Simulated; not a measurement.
Write a Python script for the program through its Python package that makes an all-electron LAPW single point of CaMg, space group P-6m2. Settings: PBE, LAPW, the default cutoff (97 eV here), 7×7×4 k-points, Fermi-Dirac smearing of 0.1 eV.

```xyz
2
Lattice="3.6681 0.0000 0.0000 -1.8341 3.1767 0.0000 0.0000 0.0000 5.6223" Properties=species:S:1:pos:R:3 pbc="T T T"
Ca    0.0000    0.0000    2.8111
Mg    1.8341    1.0589    0.0000
```

Script `run_lapw.py`:
```python
"""All-electron LAPW single point of CaMg."""

import dft as az
from ase.data import atomic_numbers
import spglib

crystal = (
    az.Lattice.of([3.668119, 0.0, 0.0], [-1.834059, 3.176684, 0.0], [0.0, 0.0, 5.622298])
    .atom("Ca", [0.0, 0.0, 0.5])
    .atom("Mg", [2 / 3, 1 / 3, 0.0])
)

calc = (
    crystal.calculation()
    .functional(az.Functional.PBE)
    .kpoints(7, 7, 4, center="gamma")
    .occupations("fermi_dirac")
    .pseudopotentials("all_electron", lapw=True, basis_error=0.001)
)
res = calc.run(threads=1, pin="off")
rep = res.report

for key in ("converged", "n_iterations", "n_electrons", "n_kpoints", "n_pw", "n_symmetry_ops", "free_energy_ev", "fermi_energy_ev"):
    print(f"{key:18s} {rep[key]}")

spg_cell = (res.lattice.cell_ang, [s.position_frac for s in res.lattice.sites], [atomic_numbers[s.symbol] for s in res.lattice.sites])
# space group as spglib finds it
for tolerance in (1e-5, 1e-3, 1e-1):
    print(f"symprec {tolerance:g} A: {spglib.get_spacegroup(spg_cell, symprec=tolerance)}")
print("operations used by the run:", rep["n_symmetry_ops"])

errors = rep["lapw_basis_errors"]
print(f"estimated basis error {1000 * errors['total_ev_per_atom']:.3f} meV/atom, target {1000 * errors['basis_error_target_ev_per_atom']:.3f}")
for sphere in errors["spheres"]:
    print(f"  {sphere['species']:2s} muffin-tin radius {sphere['muffin_tin_radius_ang']:.3f} A, core shells {sphere['core_shells']}")
```

```console
$ python run_lapw.py
converged          True
n_iterations       9
n_electrons        20.0
n_kpoints          24
n_pw               135
n_symmetry_ops     12
free_energy_ev     -23965.770096736873
fermi_energy_ev    5.19384713484968
symprec 1e-05 A: P-6m2 (187)
symprec 0.001 A: P-6m2 (187)
symprec 0.1 A: P-6m2 (187)
operations used by the run: 12
estimated basis error 0.276 meV/atom, target 1.000
  Mg muffin-tin radius 1.686 A, core shells 1
  Ca muffin-tin radius 1.834 A, core shells 3
```

All-electron totals depend on functional, relativistic treatment and basis; only differences at equal settings carry meaning. For a metal this k-point mesh is coarse: on a finer one energies can move by several to tens of meV an atom and pressures by half a GPa or more, differences at one mesh by less. An absolute Fermi energy rests on an arbitrary zero of the periodic potential and has no direct meaning. The structure comes from a database of computed cells and needn't be a stable or known phase. It ran for 5.3 s on 1 thread of Intel(R) Xeon(R) Platinum 8259CL CPU @ 2.50GHz (Skylake/Cascade Lake) (shared host), peak memory 0.32 GiB.

(A comment or docstring line of the script was reworded after the run, the code is as it ran; lines on the test bed's own set-up are left out of the output.)
